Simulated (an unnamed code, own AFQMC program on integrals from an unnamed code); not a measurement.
# ZnNH2Cl+ (doublet): AFQMC on the coupled-cluster ladder as a vertical ion, def2-TZVP

Aim: compute ZnNH2Cl+ (doublet) with auxiliary-field quantum Monte Carlo on the same integrals as coupled cluster, and set the energies side by side.

Method: def2-TZVP, frozen cores; program: unnamed code, Gaussian basis, and an in-house AFQMC program on its integrals; all values are calculated.

The runs, in order: PBE (unrestricted); CCSD(T) on UHF; r2SCAN (unrestricted); PBE0 (unrestricted); CCSD(T) on UHF; B3LYP (unrestricted); wB97M-V (unrestricted); B2PLYP (unrestricted); CCSD(T) on UHF; Phaseless AFQMC, CISD trial on UHF.

### 1 The system

The geometry is that of the parent species, a PBE0/def2-SVP stationary point (not a proven minimum); the ion is not relaxed.

5 atoms, charge 1, spin multiplicity 2.

Atoms are counted from 1 here; the program's logs count them from 0.

Bond lengths: N1–Zn2 1.814 Å, N1–H4 1.018 Å, N1–H5 1.017 Å, Zn2–Cl3 2.107 Å. Angles: Zn2–N1–H4 116.7°, Zn2–N1–H5 116.6°, H4–N1–H5 107.3°, N1–Zn2–Cl3 175.1°.

### 2 PBE (unrestricted)

in.yaml

```yaml
crystal:
  periodic: [false, false, false]
  atoms:
    - {symbol: N, position_ang: [-0.453220, 0.753731, -0.379704]}
    - {symbol: Zn, position_ang: [0.605969, -0.580036, 0.245757]}
    - {symbol: Cl, position_ang: [1.976115, -2.032686, 0.917343]}
    - {symbol: H, position_ang: [-1.088761, 0.514606, -1.137573]}
    - {symbol: H, position_ang: [-0.990303, 1.270686, 0.312776]}
basis:
  gaussian: {orbitals: def2-TZVP}
total_charge: 1
magnetization: {spin_polarized: true, initial_magnetization: 1}
hamiltonian: {xc: {name: PBE}}
output: {orbitals: {seedname: orbitals}}
```

Launch:

```bash
$ dft run in.yaml --threads 1 --pin off --events-out ev --progress --plain --max-ram 5632MiB --backend cpu
```

The program printed:

```text
Functional definition: PBE
  name "PBE"
  cite "Perdew, Burke & Ernzerhof, Phys. Rev. Lett. 77, 3865 (1996) doi:10.1103/PhysRevLett.77.3865"
  parent pbe
  parameter kappa = 0.804
  parameter beta = 0.06672455060314922
  exchange = pbe_x(kappa = kappa, mu = beta*pi^2/3)
  correlation = pbe_c(beta = beta)
959 factors; their error is unknown
mean field evaluation 1: about -62403.9980 eV, gradient 1.1e2 eV
mean field evaluation 2: about -62229.4981 eV, gradient 2.5e2 eV
mean field evaluation 4: about -62411.3711 eV, gradient 7.3e1 eV
mean field evaluation 8: about -62442.0724 eV, gradient 1.7e1 eV
mean field evaluation 16: about -62444.2420 eV, gradient 6.9e-2 eV
mean field evaluation 32: about -62444.2240 eV, gradient 1.0e-5 eV
mean field -62444.22401719 eV, -2294.7829064163 hartree, gradient 1.0e-5 eV, S^2 0.754797; 4 other end points of the search recorded, 0 dependent functions left out
reference -62444.22405724 eV, -2294.7829078885 hartree; 28, 27 occupied and 100, 101 virtual orbitals, 959 factors
Total energy: -62444.22405724 eV, -2294.7829078885 hartree
```

Wall time 7 s (1 thread of AMD EPYC 7R13 (Zen 3), shared host); peak memory 2.4 GiB.

From the report: ⟨S²⟩ of the determinant 0.755 (pure doublet: 0.75).

### 3 CCSD(T) on UHF

Changes to in.yaml since step 2:

```diff
@@ -12,3 +12,2 @@
 magnetization: {spin_polarized: true, initial_magnetization: 1}
-hamiltonian: {xc: {name: PBE}}
-output: {orbitals: {seedname: orbitals}}
+correlation: {method: ccsd_t, electrons: outside_noble_gas, hamiltonian_folder: ham}
```

Launch:

```bash
$ dft run in.yaml --threads 1 --pin off --events-out ev --progress --plain --max-ram 16896MiB --backend cuda --devices 0, --max-vram 18GiB
```

The program printed:

```text
Functional definition: HF
  name "HF"
  cite "Fock, Z. Phys. 61, 126 (1930) doi:10.1007/BF01340294"
  parent pbe
  exchange = exact_x
  correlation = 0
918 factors; integrals over basis functions are off by at most 1.1e-3 eV
mean field evaluation 1: about -62381.0091 eV, gradient 3.5e1 eV
mean field evaluation 2: about -62381.0125 eV, gradient 3.5e1 eV
mean field evaluation 4: about -62386.5491 eV, gradient 5.0e0 eV
mean field evaluation 8: about -62387.9859 eV, gradient 9.8e-1 eV
mean field evaluation 16: about -62388.0087 eV, gradient 1.9e-6 eV
mean field evaluation 32: about -62385.8374 eV, gradient 6.2e-1 eV
mean field evaluation 64: about -62385.8428 eV, gradient 3.1e-2 eV
mean field evaluation 96: about -62384.9770 eV, gradient 3.2e0 eV
mean field evaluation 128: about -62384.6146 eV, gradient 1.3e0 eV
mean field evaluation 160: about -62381.7785 eV, gradient 4.6e-2 eV
mean field evaluation 192: about -62380.4578 eV, gradient 2.0e0 eV
mean field evaluation 224: about -62384.4889 eV, gradient 2.7e0 eV
mean field -62388.00874550 eV, -2292.7170332859 hartree, gradient 2.0e-6 eV, S^2 0.759327; 6 other end points of the search recorded, 0 dependent functions left out
determinant -62388.00874550 eV, -2292.7170332859 hartree, with singles and doubles -62408.59505603 eV, -2293.4735662439 hartree
determinant -62385.89308983 eV, -2292.6392843741 hartree, with singles and doubles -62407.03276310 eV, -2293.4161530376 hartree
determinant -62385.89157669 eV, -2292.6392287672 hartree, with singles and doubles -62407.09470620 eV, -2293.4184294048 hartree
determinant -62385.84287978 eV, -2292.6374391887 hartree, with singles and doubles -62406.87099580 eV, -2293.4102081993 hartree
determinant -62384.53522571 eV, -2292.5893837882 hartree, with singles and doubles -62405.36780389 eV, -2293.3549669155 hartree
15 core orbitals not correlated: weight in the atoms' cores, before any rotation towards them, 1.000 or more for the frozen orbitals, at most 0.000 for the correlated occupied ones
reference -62388.00874550 eV, -2292.7170332859 hartree; 13, 12 occupied and 100, 101 virtual orbitals, 918 factors
second order -20.65844774 eV of doubles, -0.00000000 eV of singles
cycle   1  -20.51073009 eV  change   -6.2e-1 eV  update   2.3e-2
cycle   2  -20.54165420 eV  change   -3.1e-2 eV  update   6.3e-3
cycle   3  -20.53941738 eV  change    2.2e-3 eV  update   4.3e-3
cycle   4  -20.54353088 eV  change   -4.1e-3 eV  update   2.5e-3
cycle   5  -20.54378191 eV  change   -2.5e-4 eV  update   1.8e-3
cycle   6  -20.54505918 eV  change   -1.3e-3 eV  update   9.9e-4
cycle   7  -20.54507618 eV  change   -1.7e-5 eV  update   5.0e-4
cycle   8  -20.54488770 eV  change    1.9e-4 eV  update   1.7e-4
cycle   9  -20.54490241 eV  change   -1.5e-5 eV  update   9.1e-5
cycle  10  -20.54484980 eV  change    5.3e-5 eV  update   5.0e-5
cycle  11  -20.54485268 eV  change   -2.9e-6 eV  update   3.0e-5
perturbative correction -0.61989447 eV, -0.0227807017 hartree
Total energy: -62409.17349265 eV, -2293.4948233979 hartree
```

Wall time 14 s (1 × NVIDIA H100 80GB HBM3 with 1 thread of AMD EPYC 7R13 (Zen 3), shared host); peak host memory 2.4 GiB.

From the report: ⟨S²⟩ of the determinant 0.759 (pure doublet: 0.75); correlation -21.1647 eV; T1 0.017; largest double amplitude 0.04.

This run also writes the integrals to the folder ham.

### 4 r2SCAN (unrestricted)

Changes to in.yaml since step 3:

```diff
@@ -12,2 +12,2 @@
 magnetization: {spin_polarized: true, initial_magnetization: 1}
-correlation: {method: ccsd_t, electrons: outside_noble_gas, hamiltonian_folder: ham}
+hamiltonian: {xc: {name: r2SCAN}}
```

Launch:

```bash
$ dft run in.yaml --threads 1 --pin off --events-out ev --progress --plain --max-ram 5632MiB --backend cpu
```

The program printed:

```text
Functional definition: r2SCAN
  name "r2SCAN"
  cite "Furness, Kaplan, Ning, Perdew & Sun, J. Phys. Chem. Lett. 11, 8208 (2020) doi:10.1021/acs.jpclett.0c02405"
  cite "Furness, Kaplan, Ning, Perdew & Sun, J. Phys. Chem. Lett. 11, 9248 (2020) doi:10.1021/acs.jpclett.0c03077"
  parent r2scan
  parameter k0 = 0.174
  parameter k1 = 0.065
  parameter a1 = 4.9479
  exchange = r2scan_x(k0 = k0, k1 = k1, a1 = a1)
  correlation = r2scan_c
959 factors; their error is unknown
mean field evaluation 1: about -62422.8144 eV, gradient 1.0e2 eV
mean field evaluation 2: about -62290.0841 eV, gradient 2.2e2 eV
mean field evaluation 4: about -62431.3735 eV, gradient 6.5e1 eV
mean field evaluation 8: about -62455.8382 eV, gradient 9.1e0 eV
mean field evaluation 16: about -62456.3701 eV, gradient 4.7e-3 eV
mean field evaluation 32: about -62454.9103 eV, gradient 1.3e1 eV
mean field -62456.37010873 eV, -2295.2292670478 hartree, gradient 2.3e-5 eV, S^2 0.759226; 4 other end points of the search recorded, 0 dependent functions left out
reference -62456.37012342 eV, -2295.2292675874 hartree; 28, 27 occupied and 100, 101 virtual orbitals, 959 factors
Total energy: -62456.37012342 eV, -2295.2292675874 hartree
```

Run time: 14 s. Hardware: 1 thread of AMD EPYC 7R13 (Zen 3), shared host; peak memory 2.4 GiB.

From the report: ⟨S²⟩ of the determinant 0.759 (pure doublet: 0.75).

### 5 PBE0 (unrestricted)

Changes to in.yaml since step 4:

```diff
@@ -12,2 +12,3 @@
 magnetization: {spin_polarized: true, initial_magnetization: 1}
-hamiltonian: {xc: {name: r2SCAN}}
+hamiltonian: {xc: {name: PBE0}}
+output: {orbitals: {seedname: orbitals}}
```

Launched as before.

The program printed:

```text
Functional definition: PBE0
  name "PBE0"
  cite "Adamo & Barone, J. Chem. Phys. 110, 6158 (1999) doi:10.1063/1.478522"
  cite "Perdew, Burke & Ernzerhof, Phys. Rev. Lett. 77, 3865 (1996) doi:10.1103/PhysRevLett.77.3865"
  parent pbe
  parameter a = 0.25
  parameter kappa = 0.804
  parameter beta = 0.06672455060314922
  exchange = (1 - a)*pbe_x(kappa = kappa, mu = beta*pi^2/3) + a*exact_x
  correlation = pbe_c(beta = beta)
1052 factors; their error is unknown
mean field evaluation 1: about -62427.1192 eV, gradient 6.9e1 eV
mean field evaluation 2: about -62351.3234 eV, gradient 1.3e2 eV
mean field evaluation 4: about -62440.3159 eV, gradient 3.1e1 eV
mean field evaluation 8: about -62445.4946 eV, gradient 8.8e-1 eV
mean field evaluation 16: about -62445.6161 eV, gradient 3.1e-3 eV
mean field evaluation 32: about -62444.1025 eV, gradient 6.0e0 eV
mean field -62445.61614386 eV, -2294.8340661279 hartree, gradient 1.2e-5 eV, S^2 0.758120; 3 other end points of the search recorded, 0 dependent functions left out
reference -62445.61617431 eV, -2294.8340672471 hartree; 28, 27 occupied and 100, 101 virtual orbitals, 1052 factors
Total energy: -62445.61617431 eV, -2294.8340672471 hartree
```

Wall time 7.5 s (1 thread of AMD EPYC 7R13 (Zen 3), shared host); peak memory 2.4 GiB.

From the report: ⟨S²⟩ of the determinant 0.758 (pure doublet: 0.75).

### 6 CCSD(T) on UHF

Changes to in.yaml since step 5:

```diff
@@ -9,6 +9,5 @@
 basis:
-  gaussian: {orbitals: def2-TZVP}
+  gaussian: {orbitals: def2-TZVPP}
 total_charge: 1
 magnetization: {spin_polarized: true, initial_magnetization: 1}
-hamiltonian: {xc: {name: PBE0}}
-output: {orbitals: {seedname: orbitals}}
+correlation: {method: ccsd_t, electrons: outside_noble_gas}
```

Launch:

```bash
$ dft run in.yaml --threads 1 --pin off --events-out ev --progress --plain --max-ram 16896MiB --backend cuda --devices 0, --max-vram 18GiB
```

The program printed:

```text
Functional definition: HF
  name "HF"
  cite "Fock, Z. Phys. 61, 126 (1930) doi:10.1007/BF01340294"
  parent pbe
  exchange = exact_x
  correlation = 0
1050 factors; integrals over basis functions are off by at most 7.3e-4 eV
mean field evaluation 1: about -62381.0259 eV, gradient 3.6e1 eV
mean field evaluation 2: about -62381.0324 eV, gradient 3.6e1 eV
mean field evaluation 4: about -62386.5852 eV, gradient 4.9e0 eV
mean field evaluation 8: about -62388.0501 eV, gradient 1.0e0 eV
mean field evaluation 16: about -62371.8606 eV, gradient 7.2e1 eV
mean field evaluation 32: about -62385.9255 eV, gradient 4.2e-2 eV
mean field evaluation 64: about -62385.9256 eV, gradient 3.8e-3 eV
mean field evaluation 96: about -62385.9705 eV, gradient 4.9e-4 eV
mean field evaluation 128: about -62382.8771 eV, gradient 2.8e1 eV
mean field evaluation 160: about -62381.8494 eV, gradient 5.0e-1 eV
mean field evaluation 192: about -62383.0297 eV, gradient 1.5e1 eV
mean field evaluation 224: about -62385.9705 eV, gradient 3.3e-2 eV
mean field -62388.07409869 eV, -2292.7194349715 hartree, gradient 7.1e-6 eV, S^2 0.759333; 6 other end points of the search recorded, 0 dependent functions left out
determinant -62388.07409869 eV, -2292.7194349715 hartree, with singles and doubles -62410.96188677 eV, -2293.5605456693 hartree
determinant -62385.97423661 eV, -2292.6422664632 hartree, with singles and doubles -62409.43580070 eV, -2293.5044630408 hartree
determinant -62385.97047706 eV, -2292.6421283025 hartree, with singles and doubles -62409.53079080 eV, -2293.5079538626 hartree
determinant -62385.92555928 eV, -2292.6404776046 hartree, with singles and doubles -62409.27784627 eV, -2293.4986583226 hartree
determinant -62384.61440621 eV, -2292.5922936179 hartree, with singles and doubles -62407.73375131 eV, -2293.4419138792 hartree
15 core orbitals not correlated: weight in the atoms' cores, before any rotation towards them, 1.000 or more for the frozen orbitals, at most 0.000 for the correlated occupied ones
reference -62388.07409869 eV, -2292.7194349715 hartree; 13, 12 occupied and 137, 138 virtual orbitals, 1050 factors
second order -23.09344549 eV of doubles, -0.00000000 eV of singles
cycle   1  -22.65462261 eV  change    -1.8e0 eV  update   2.4e-2
cycle   2  -22.70019918 eV  change   -4.6e-2 eV  update   6.6e-3
cycle   3  -22.69912200 eV  change    1.1e-3 eV  update   4.3e-3
cycle   4  -22.70123955 eV  change   -2.1e-3 eV  update   2.6e-3
cycle   5  -22.70268769 eV  change   -1.4e-3 eV  update   1.8e-3
cycle   6  -22.70403678 eV  change   -1.3e-3 eV  update   1.0e-3
cycle   7  -22.70359300 eV  change    4.4e-4 eV  update   4.9e-4
cycle   8  -22.70360720 eV  change   -1.4e-5 eV  update   1.8e-4
cycle   9  -22.70359708 eV  change    1.0e-5 eV  update   8.7e-5
cycle  10  -22.70352788 eV  change    6.9e-5 eV  update   5.3e-5
cycle  11  -22.70354553 eV  change   -1.8e-5 eV  update   3.2e-5
cycle  12  -22.70354740 eV  change   -1.9e-6 eV  update   1.7e-5
perturbative correction -0.75205799 eV, -0.0276376215 hartree
Total energy: -62411.52970408 eV, -2293.5814125707 hartree
```

Run time: 17 s. Hardware: 1 × NVIDIA H100 80GB HBM3 with 1 thread of AMD EPYC 7R13 (Zen 3), shared host; peak host memory 2.4 GiB.

From the report: ⟨S²⟩ of the determinant 0.759 (pure doublet: 0.75); correlation -23.4556 eV; T1 0.017; largest double amplitude 0.04.

### 7 B3LYP (unrestricted)

Changes to in.yaml since step 6:

```diff
@@ -9,5 +9,5 @@
 basis:
-  gaussian: {orbitals: def2-TZVPP}
+  gaussian: {orbitals: def2-TZVP}
 total_charge: 1
 magnetization: {spin_polarized: true, initial_magnetization: 1}
-correlation: {method: ccsd_t, electrons: outside_noble_gas}
+hamiltonian: {xc: {name: B3LYP}}
```

Launch:

```bash
$ dft run in.yaml --threads 1 --pin off --events-out ev --progress --plain --max-ram 5632MiB --backend cpu
```

The program printed:

```text
Functional definition: B3LYP
  name "B3LYP"
  cite "Stephens, Devlin, Chabalowski & Frisch, J. Phys. Chem. 98, 11623 (1994) doi:10.1021/j100096a001"
  cite "Becke, Phys. Rev. A 38, 3098 (1988) doi:10.1103/PhysRevA.38.3098"
  cite "Lee, Yang & Parr, Phys. Rev. B 37, 785 (1988) doi:10.1103/PhysRevB.37.785"
  cite "Vosko, Wilk & Nusair, Can. J. Phys. 58, 1200 (1980) doi:10.1139/p80-159"
  parameter a0 = 0.2
  parameter ax = 0.72
  parameter ac = 0.81
  exchange = (1 - a0 - ax)*slater_x + ax*b88_x + a0*exact_x
  correlation = (1 - ac)*vwn_rpa_c + ac*lyp_c
1031 factors; their error is unknown
mean field evaluation 1: about -62438.8823 eV, gradient 7.5e1 eV
mean field evaluation 2: about -62346.1101 eV, gradient 1.4e2 eV
mean field evaluation 4: about -62453.6336 eV, gradient 3.5e1 eV
mean field evaluation 8: about -62459.9503 eV, gradient 5.9e-1 eV
mean field evaluation 16: about -62460.0419 eV, gradient 5.9e-3 eV
mean field evaluation 32: about -62459.9964 eV, gradient 2.0e0 eV
mean field -62460.04192532 eV, -2295.3642038185 hartree, gradient 3.0e-5 eV, S^2 0.758935; 3 other end points of the search recorded, 0 dependent functions left out
reference -62460.04215304 eV, -2295.3642121871 hartree; 28, 27 occupied and 100, 101 virtual orbitals, 1031 factors
Total energy: -62460.04215304 eV, -2295.3642121871 hartree
```

It took 8.5 s on 1 thread of AMD EPYC 7R13 (Zen 3), shared host; peak memory 2.4 GiB.

From the report: ⟨S²⟩ of the determinant 0.759 (pure doublet: 0.75).

### 8 wB97M-V (unrestricted)

Changes to in.yaml since step 7:

```diff
@@ -12,2 +12,3 @@
 magnetization: {spin_polarized: true, initial_magnetization: 1}
-hamiltonian: {xc: {name: B3LYP}}
+hamiltonian: {xc: {name: wB97M-V}}
+output: {orbitals: {seedname: orbitals}}
```

Launched as before.

The program printed:

```text
Functional definition: wB97M-V
  name "wB97M-V"
  cite "Mardirossian & Head-Gordon, J. Chem. Phys. 144, 214110 (2016) doi:10.1063/1.4952647"
  cite "Becke, J. Chem. Phys. 107, 8554 (1997) doi:10.1063/1.475007"
  cite "Vydrov & Van Voorhis, J. Chem. Phys. 133, 244103 (2010) doi:10.1063/1.3521275"
  # Of w^i u^j: cxij and so on, Table III.
  parameter omega = 0.3/bohr
  parameter cx = 0.15
  parameter cx01 = 1.007
  parameter cx10 = 0.259
  parameter css00 = 0.443
  parameter css04 = -1.437
  parameter css10 = -4.535
  parameter css20 = -3.390
  parameter css43 = 4.278
  parameter cos00 = 1.000
  parameter cos10 = 1.358
  parameter cos20 = 2.924
  parameter cos21 = -8.812
  parameter cos60 = -1.390
  parameter cos61 = 9.142
  parameter b = 6.0
  parameter c = 0.01
  gx(w, u) = 1 - cx + cx01*u + cx10*w
  gss(w, u) = css00 + css04*u^4 + css10*w + css20*w^2 + css43*w^4*u^3
  gos(w, u) = cos00 + cos10*w + (cos20 + cos21*u)*w^2 + (cos60 + cos61*u)*w^6
  exchange = spin_sum(e_x_unif_sr(omega)*gx(b97_w, b97_u_x)) + cx*exact_x_sr(omega) + exact_x_lr(omega)
  correlation = spin_sum(e_c_pw_mod_same_spin*gss(b97_w, b97_u_same))
      + integral(e_c_pw_mod_opposite_spin*gos(b97_w_opposite, b97_u_opposite)) + vv10(b, c)
1003 factors; their error is unknown
189 factors; integrals over basis functions are off by at most 2.8e-5 eV
mean field evaluation 1: about -62440.7052 eV, gradient 5.9e1 eV
mean field evaluation 2: about -62417.1788 eV, gradient 9.2e1 eV
mean field evaluation 4: about -62453.0075 eV, gradient 9.9e0 eV
mean field evaluation 8: about -62453.8622 eV, gradient 3.7e0 eV
mean field evaluation 16: about -62454.2281 eV, gradient 2.5e-2 eV
mean field -62454.22816148 eV, -2295.1505519380 hartree, gradient 6.1e-5 eV, S^2 0.754245; 0 other end points of the search recorded, 0 dependent functions left out
reference -62454.22820871 eV, -2295.1505536737 hartree; 28, 27 occupied and 100, 101 virtual orbitals, 1003 factors
Total energy: -62454.22820871 eV, -2295.1505536737 hartree
```

Wall time 16 s (1 thread of AMD EPYC 7R13 (Zen 3), shared host); peak memory 2.4 GiB.

From the report: ⟨S²⟩ of the determinant 0.754 (pure doublet: 0.75).

### 9 B2PLYP (unrestricted)

Changes to in.yaml since step 8:

```diff
@@ -12,3 +12,3 @@
 magnetization: {spin_polarized: true, initial_magnetization: 1}
-hamiltonian: {xc: {name: wB97M-V}}
-output: {orbitals: {seedname: orbitals}}
+hamiltonian: {xc: {name: B2PLYP}}
+correlation: {electrons: outside_noble_gas}
```

Same command.

The program printed:

```text
Functional definition: B2PLYP
  name "B2PLYP"
  cite "Grimme, J. Chem. Phys. 124, 034108 (2006) doi:10.1063/1.2148954"
  cite "Becke, Phys. Rev. A 38, 3098 (1988) doi:10.1103/PhysRevA.38.3098"
  cite "Lee, Yang & Parr, Phys. Rev. B 37, 785 (1988) doi:10.1103/PhysRevB.37.785"
  parameter a = 0.53
  parameter c = 0.27
  exchange = (1 - a)*b88_x + a*exact_x
  correlation = (1 - c)*lyp_c + c*(mp2_os + mp2_ss)
918 factors; integrals over basis functions are off by at most 1.1e-3 eV
mean field evaluation 1: about -62424.5405 eV, gradient 5.7e1 eV
mean field evaluation 2: about -62424.6839 eV, gradient 5.7e1 eV
mean field evaluation 4: about -62434.9891 eV, gradient 1.8e1 eV
mean field evaluation 8: about -62437.8085 eV, gradient 8.7e0 eV
mean field evaluation 16: about -62438.4329 eV, gradient 1.3e-2 eV
mean field evaluation 32: about -62432.0355 eV, gradient 4.0e1 eV
mean field evaluation 64: about -62438.4189 eV, gradient 9.2e-1 eV
mean field -62438.43293230 eV, -2294.5700879722 hartree, gradient 8.1e-6 eV, S^2 0.755812; 1 other end points of the search recorded, 0 dependent functions left out
15 core orbitals not correlated: weight in the atoms' cores, before any rotation towards them, 1.000 or more for the frozen orbitals, at most 0.000 for the correlated occupied ones
reference -62438.43307574 eV, -2294.5700932435 hartree; 13, 12 occupied and 100, 101 virtual orbitals, 918 factors
second order -24.89792454 eV of doubles, -0.00000000 eV of singles
Total energy: -62445.15551537 eV, -2294.8171383431 hartree
```

Wall time 11 s (1 thread of AMD EPYC 7R13 (Zen 3), shared host); peak memory 2.4 GiB.

From the report: ⟨S²⟩ of the determinant 0.756 (pure doublet: 0.75).

[end of part 1 of 2]
